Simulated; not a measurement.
# TaN: response to strain

Aim: deform TaN (equal xy, yz and zx engineering shear strains of -3 %) and compute stress, forces and field gradients with LAPW, PAW and all-electron datasets made for the crystal.

Program: an electronic-structure code. Level of theory: DFT PBE, scalar-relativistic. These are calculated values, not measurements.

### 1 Starting point

The structure is hexagonal, space group P6/mmm (No. 191). The conventional cell has a = 5.185 Å, b = 5.185 Å, c = 2.908 Å, α = 90.00°, β = 90.00°, γ = 120.00°. Ta (site symmetry 6/mmm) has 6 N at 2.59 Å and 2 Ta at 2.91 Å as nearest neighbours. Ta (site symmetry -6m2) has 6 N at 2.09 Å as nearest neighbours. Around N (site symmetry mmm) lie 6 Ta at 2.09 to 2.59 Å.

Structure file:

```xyz
6
Lattice="5.1850 0.0000 0.0000 -2.5925 4.4903 0.0000 0.0000 0.0000 2.9080" Properties=species:S:1:pos:R:3 pbc="T T T"
Ta    0.0000    0.0000    0.0000
Ta    0.0000    2.9936    1.4540
Ta    2.5925    1.4968    1.4540
N     2.5925    0.0000    0.0000
N     1.2962    2.2452    0.0000
N    -1.2962    2.2452    0.0000
```

Atoms are numbered in the order of the input: Ta1, Ta2, Ta3, N4, N5, N6.

### 2 The deformed structure

Space group P6/mmm before, P-1 after.

### 3 LAPW, all electrons

Contents of input.yaml:

```yaml
crystal:
  lattice:
    - [5.1849992558, -0.0777749888, -0.0777749888]
    - [-2.659854744, 4.5292285685, -0.0284676217]
    - [-0.04362, -0.04362, 2.908]
  atoms:
    - { symbol: Ta, position: [0.0, 0.0, 0.0] }
    - { symbol: Ta, position: [0.3333333333, 0.6666666667, 0.5] }
    - { symbol: Ta, position: [0.6666666667, 0.3333333333, 0.5] }
    - { symbol: "N", position: [0.5, 0.0, 0.0] }
    - { symbol: "N", position: [0.5, 0.5, 0.0] }
    - { symbol: "N", position: [0.0, 0.5, 0.0] }
kpoints:
  mp_grid: { grid: [5, 5, 8] }
  band_path:
    path:
      - [0.0, 0.0, 0.0]
      - [0.0, 0.0, 0.5]
      - [-0.5, 0.5, 0.0]
      - [0.0, 0.0, 0.0]
      - [0.0, -0.5, 0.0]
      - [-0.5, 0.0, 0.5]
      - [0.0, 0.0, 0.0]
      - [-0.5, 0.0, 0.0]
      - [0.0, -0.5, 0.5]
    npoints: 5
scf:
  occupations: { method: fermi_dirac, width: 0.03 }
hamiltonian:
  xc: pbe
  pseudopotentials: { kind: all_electron, lapw: { basis_error: 0.0005 } }
output:
  forces: true
  stress: true
  eigenvalues: true
```

On the command line:

```sh
$ dft run input.yaml --threads 2 --pin off --max-ram 6144MiB --backend cpu --events-out ev --progress --plain --runs-dir out
```

The program printed, cut to the lines that bear on the results:

```text
LAPW: plane waves up to 11.042 Å⁻¹, error target 5.0e-4 eV per atom; small_component_spin mean_spin; N in spheres of 0.850 Å, 7 of its electrons in bands, Dirac shells []; Ta in spheres of 1.181 Å, 45 of its electrons in bands, Dirac shells []
[...]
Pseudopotentials: kind: all_electron
Pseudopotential: Ta, LAPW, valence charge 45, Koelling and Harmon's equation, gaussian nucleus
Pseudopotential: N, LAPW, valence charge 7, Koelling and Harmon's equation, gaussian nucleus
Functional definition: PBE
[...]
Crystal: 6 atoms, lattice volume = 67.659 Å³
Basis set: ecut = 464.5568395913071 eV, 1531 PW (Γ), FFT grids on a1+a2, −a1, a3, exchange–correlation at level 2
Bands: 94, of which v1, the nominal top of the filled ones, is band 78 counted from 1 (77 counted from 0)
Symmetry: 2 space group operations
Space group: P-1 (ITA 2), of the structure as read, at distance tolerance 4.1e-5 Å
k-points: 101 of 200
[...]
SCF iter   1: F=—  HF=-1278188.617146 eV  |F-HF|=—  |Δ(HF+E_count)|=         —  Δρ=1.51e-1  dr2=1.93e1  ethr=1.24e-2  ⟨swp⟩=2.0  Hψ=58347  notcnv=0
[...]
the basis was enlarged: its passes take 2.0 MiB over the memory plan, 2 of 2 planned eigensolver slots
[...]
SCF iter  13: F=-1278181.845924 eV  HF=-1278181.845924 eV  |F-HF|=4.66e-10  |Δ(HF+E_count)|=   2.91e-8  Δρ=2.88e-6  dr2=5.35e-9  ethr=4.25e-11  ⟨swp⟩=2.8  Hψ=28531  notcnv=0
[...]
NSCF: frozen V_eff on 41 k-points
SCF converged after 13 iterations
Free energy (F): -1278181.845924 eV
[...]
E sigma→0 (E₀):  -1278181.844510 eV
Entropy (-TS):   -0.002827 eV (-0.471 meV/atom)
Fermi energy:    24.692751 eV
[...]
--- Forces (eV/Å), atoms counted from 1 ---
  atom   1  Ta     0.00000000     0.00000000     0.00000000
  atom   2  Ta     0.50644660    -0.00040320     0.06745736
  atom   3  Ta    -0.50644660     0.00040320    -0.06745736
  atom   4  N      0.00000000     0.00000000     0.00000000
  atom   5  N      0.00000000     0.00000000     0.00000000
  atom   6  N      0.00000000     0.00000000     0.00000000
[...]
--- Stress (GPa, compression-positive) ---
       10.751284       3.880572       6.457154
        3.880572      11.142219       6.438578
        6.457154       6.438578      12.047929
  P = ⅓ Tr σ = 11.3138 GPa (113.138 kbar)
--- Band table (eV; the first three rows and the last of 101) ---
[...]
```

It took 3.4 min on 2 threads of Intel Xeon Platinum 8488C (Sapphire Rapids), shared host; peak memory 2 GiB.

Read from it: pressure 11.31 GPa; no gap; largest force 0.511 eV/Å.

### 4 PAW on the default files

input.yaml: that of step 3 with these lines changed.

```diff
@@ -14,14 +14,2 @@
   mp_grid: { grid: [5, 5, 8] }
-  band_path:
-    path:
-      - [0.0, 0.0, 0.0]
-      - [0.0, 0.0, 0.5]
-      - [-0.5, 0.5, 0.0]
-      - [0.0, 0.0, 0.0]
-      - [0.0, -0.5, 0.0]
-      - [-0.5, 0.0, 0.5]
-      - [0.0, 0.0, 0.0]
-      - [-0.5, 0.0, 0.0]
-      - [0.0, -0.5, 0.5]
-    npoints: 5
 scf:
@@ -30,3 +18,3 @@
   xc: pbe
-  pseudopotentials: { kind: all_electron, lapw: { basis_error: 0.0005 } }
+  pseudopotentials: { kind: paw }
 output:
@@ -35 +23,2 @@
   eigenvalues: true
+  efg: { contact_densities: true }
```

On the command line:

```sh
$ dft run input.yaml --threads 2 --pin off --max-ram 6144MiB --backend cpu --events-out ev --progress --plain --runs-dir out
```

The program printed:

```text
Ta: output.efg is read without spin–orbit coupling, which moves field gradients at and beside such atoms by some per cent and up to a factor of two; PAW files take it under magnetization.noncollinear and magnetization.spin_orbit
Engine: dft
Pseudopotentials: kind: paw
Pseudopotential: Ta, paw, valence charge 13, recommended cutoff 420 eV (normal)
Pseudopotential: N, paw, valence charge 5, recommended cutoff 420 eV (normal)
Functional definition: PBE
  parameter kappa = 0.804
  parameter beta = 0.06672455060314922
  exchange = pbe_x(kappa = kappa, mu = beta*pi^2/3)
  correlation = pbe_c(beta = beta)
Crystal: 6 atoms, lattice volume = 67.659 Å³
Basis set: ecut = 420 eV, 1305 PW (Γ), exchange–correlation on 72×72×40 points (8 copies of the dense FFT grid, shifted against one another)
Bands: 33, of which v1, the nominal top of the filled ones, is band 27 counted from 1 (26 counted from 0)
Symmetry: 2 space group operations
Space group: P-1 (ITA 2), of the structure as read, at distance tolerance 4.1e-5 Å
k-points: 101 of 200
Non-local potential: Ta, projectors of the file, l = 0: 3, l = 1: 2, l = 2: 2, l = 3: 1
Non-local potential: N, projectors of the file, l = 0: 2, l = 1: 2, l = 2: 1
PAW form: soft (Blöchl's): semilocal exchange-correlation on the pseudo side does not see the compensation charge
PAW one-centre angular grid: Ta, 590 points (default); XC on 64 Gauss nodes
PAW one-centre angular grid: N, 110 points (default); XC on 64 Gauss nodes
Initial density: superposition of atomic densities (neutral atoms: chi_scale 0, normalization atom), corrected by the library's trained network
Initial wavefunctions: pseudopotential atomic-orbital guess
Functional: x = pbe(κ = 0.804, μ = 0.2195149727645171), c = pbe(β = 0.06672455060314922)
SCF iter   1: F=—  HF=-30952.934004 eV  |F-HF|=—  |Δ(HF+E_count)|=         —  Δρ=9.98e-3  dr2=1.13e-1  ethr=1.77e-3  ⟨swp⟩=5.9  Hψ=13888  notcnv=0
preconditioner: auto → Kerker (q_TF=auto, 2.628 Å⁻¹)  [metal: Δε(μ)=0.026 eV  Ē_g=9.362 eV  σ=0.030 eV  W_gap=0.22  n_scr=24 (ndim 8)  ℏωp=24.7 eV  f_vac=0.000  D(μ)=1.04/eV (n_scr^D=6)]
SCF iter   2: F=—  HF=-30952.916785 eV  |F-HF|=—  |Δ(HF+E_count)|=   1.72e-2  Δρ=4.34e-3  dr2=1.74e-2  ethr=2.09e-4  ⟨swp⟩=2.0  Hψ=4625  notcnv=0  defer=108
SCF iter   3: F=—  HF=-30952.914278 eV  |F-HF|=—  |Δ(HF+E_count)|=   2.51e-3  Δρ=1.62e-3  dr2=1.89e-3  ethr=3.23e-5  ⟨swp⟩=2.0  Hψ=3906  notcnv=0  defer=113
SCF iter   4: F=—  HF=-30952.913983 eV  |F-HF|=—  |Δ(HF+E_count)|=   2.95e-4  Δρ=4.97e-4  dr2=2.17e-4  ethr=3.49e-6  ⟨swp⟩=2.1  Hψ=4463  notcnv=0  defer=113
SCF iter   5: F=—  HF=-30952.913945 eV  |F-HF|=—  |Δ(HF+E_count)|=   3.80e-5  Δρ=1.56e-4  dr2=9.94e-6  ethr=4.02e-7  ⟨swp⟩=2.0  Hψ=4701  notcnv=0  defer=113
SCF iter   6: F=—  HF=-30952.913949 eV  |F-HF|=—  |Δ(HF+E_count)|=   3.39e-6  Δρ=2.36e-5  dr2=4.47e-7  ethr=1.84e-8  ⟨swp⟩=2.9  Hψ=5851  notcnv=0  defer=113
SCF iter   7: F=-30952.913949 eV  HF=-30952.913949 eV  |F-HF|=1.22e-8  |Δ(HF+E_count)|=   4.07e-8  Δρ=4.20e-6  dr2=1.73e-8  ethr=1.85e-10  ⟨swp⟩=9.5  Hψ=13588  notcnv=0
SCF 1 converged in 7 iterations: F = -30952.913949 eV  dr2 = 1.73e-8
SCF converged after 7 iterations
Free energy (F): -30952.913949 eV
Harris-Foulkes:  -30952.913949 eV  (|F-HF|=1.22e-8)
Internal energy: -30952.911116 eV  (E = F + TS)
E sigma→0 (E₀):  -30952.912532 eV
Entropy (-TS):   -0.002833 eV (-0.472 meV/atom)
Fermi energy:    19.714678 eV
--- Per-component energies (eV) ---
  E_band       = -211.800543
  E_kinetic    = 1501.201421
  E_local      = -2062.888783  (includes V_loc(G=0)·N_el)
  E_nonlocal   = 180.929006
  E_hartree    = 706.965662
  E_xc         = -839.616518
  E_vxc        = -846.777547  (∫ρ·V_xc dr)
  E_paw        = -25573.058407  (= ΣΔE_a)
  E_vpaw       = -398.197286  (= ΣTr[D̂ρ^β])
  E_aug_tail   = 0.000807  (compensation charges beyond the density's cutoff)
  E_ewald      = -4866.444305
  E_smearing   = -0.002833  (= −TS)
  E_closure    = -0.000000  (closes the sum)
  Σ components = -30952.913949   (vs F -30952.913949, Δ=0.00e0)
--- Forces (eV/Å), atoms counted from 1 ---
  atom   1  Ta     0.00000000     0.00000000     0.00000000
  atom   2  Ta     0.51010042    -0.00040212     0.06808441
  atom   3  Ta    -0.51010042     0.00040212    -0.06808441
  atom   4  N      0.00000000     0.00000000     0.00000000
  atom   5  N      0.00000000     0.00000000     0.00000000
  atom   6  N      0.00000000     0.00000000     0.00000000
  max |Σ_I F_I| component: 0.00e0 eV/Å
--- Stress (GPa, compression-positive) ---
       10.694791       3.895411       6.507621
        3.895410      11.082832       6.487912
        6.507622       6.487912      12.066499
  P = ⅓ Tr σ = 11.2814 GPa (112.814 kbar)
--- PAW observables at the nuclei: V_zz in 10²¹ V/m², potentials from the cell's mean, atoms counted from 1 ---
  atom   1  Ta V_zz =   -46.258405   η = 0.1401   by run symmetry: allowed
            electrostatic potential = -14499.312291 V   contact ρ = 8154417.232853 e/Å³
  atom   2  Ta V_zz =   -40.475311   η = 0.0651   by run symmetry: allowed
            electrostatic potential = -14499.707489 V   contact ρ = 8154473.530455 e/Å³
  atom   3  Ta V_zz =   -40.475311   η = 0.0651   by run symmetry: allowed
            electrostatic potential = -14499.707489 V   contact ρ = 8154473.530455 e/Å³
  atom   4  N  V_zz =    +2.960508   η = 0.8615   by run symmetry: allowed
            electrostatic potential = -529.020170 V   contact ρ = 1414.680805 e/Å³
  atom   5  N  V_zz =    +2.835752   η = 0.7646   by run symmetry: allowed
            electrostatic potential = -528.977984 V   contact ρ = 1414.591123 e/Å³
  atom   6  N  V_zz =    +3.036033   η = 0.9325   by run symmetry: allowed
            electrostatic potential = -529.062678 V   contact ρ = 1414.798919 e/Å³
--- Band table (eV; the first three rows and the last of 101) ---
  k-point 0: bands = ["-49.5299", "-49.4810", "-49.1598", "-16.4705", "-16.4437", "-16.0686", "-16.0563", "-15.8488", "-15.7366", "-15.7115", "-15.7021", "-14.9485", "1.2162", "4.4194", "4.5132", "9.4056", "12.3383", "12.5969", "13.4012", "13.5561", "14.1101", "16.4896", "16.5685", "16.7346", "17.1876", "17.6095", "18.2391", "18.6926", "20.4871", "20.5093", "20.9425", "21.8578", "21.9715"]
  k-point 1: bands = ["-49.5230", "-49.4743", "-49.1544", "-16.4472", "-16.4209", "-16.0452", "-16.0380", "-15.9891", "-15.8425", "-15.7332", "-15.7004", "-15.0474", "1.5659", "4.2620", "4.3394", "9.9728", "12.3560", "12.5918", "13.2920", "13.4411", "13.9454", "15.8197", "15.9538", "16.5042", "17.2448", "18.2694", "18.5998", "19.0118", "20.3944", "20.4326", "21.1170", "22.0792", "22.1228"]
  k-point 2: bands = ["-49.5060", "-49.4579", "-49.1411", "-16.3906", "-16.3656", "-16.3368", "-16.1474", "-15.9850", "-15.9647", "-15.7281", "-15.7009", "-15.2795", "2.4636", "3.8866", "3.9292", "11.4539", "12.1959", "12.3524", "12.8098", "13.1604", "13.2868", "15.0635", "15.2096", "17.4254", "17.6749", "18.8954", "18.9426", "19.3875", "19.7093", "20.0183", "21.5682", "22.6589", "22.7418"]
  k-point 100: bands = ["-49.5118", "-49.4852", "-49.1547", "-16.4804", "-16.3719", "-16.0710", "-15.9748", "-15.9466", "-15.8821", "-15.7679", "-15.7286", "-15.0471", "2.1196", "3.5722", "4.3353", "11.0429", "11.3700", "12.7573", "13.3089", "13.8547", "13.9915", "14.2489", "15.0225", "15.9234", "16.8325", "18.7572", "19.3137", "20.7031", "20.8155", "21.1735", "21.7761", "22.1984", "22.2639"]
```

It took 6 s on 2 threads of Intel Xeon Platinum 8488C (Sapphire Rapids), shared host; peak memory 0.55 GiB.

In short: pressure 11.28 GPa; no gap; largest force 0.515 eV/Å; Vzz Ta1 -46.3 (η = 0.14), Ta2 -40.5 (η = 0.07), N4 2.96 (η = 0.86), N5 2.84 (η = 0.76) (10²¹ V/m²).

(Continued in part 2 of 2.)
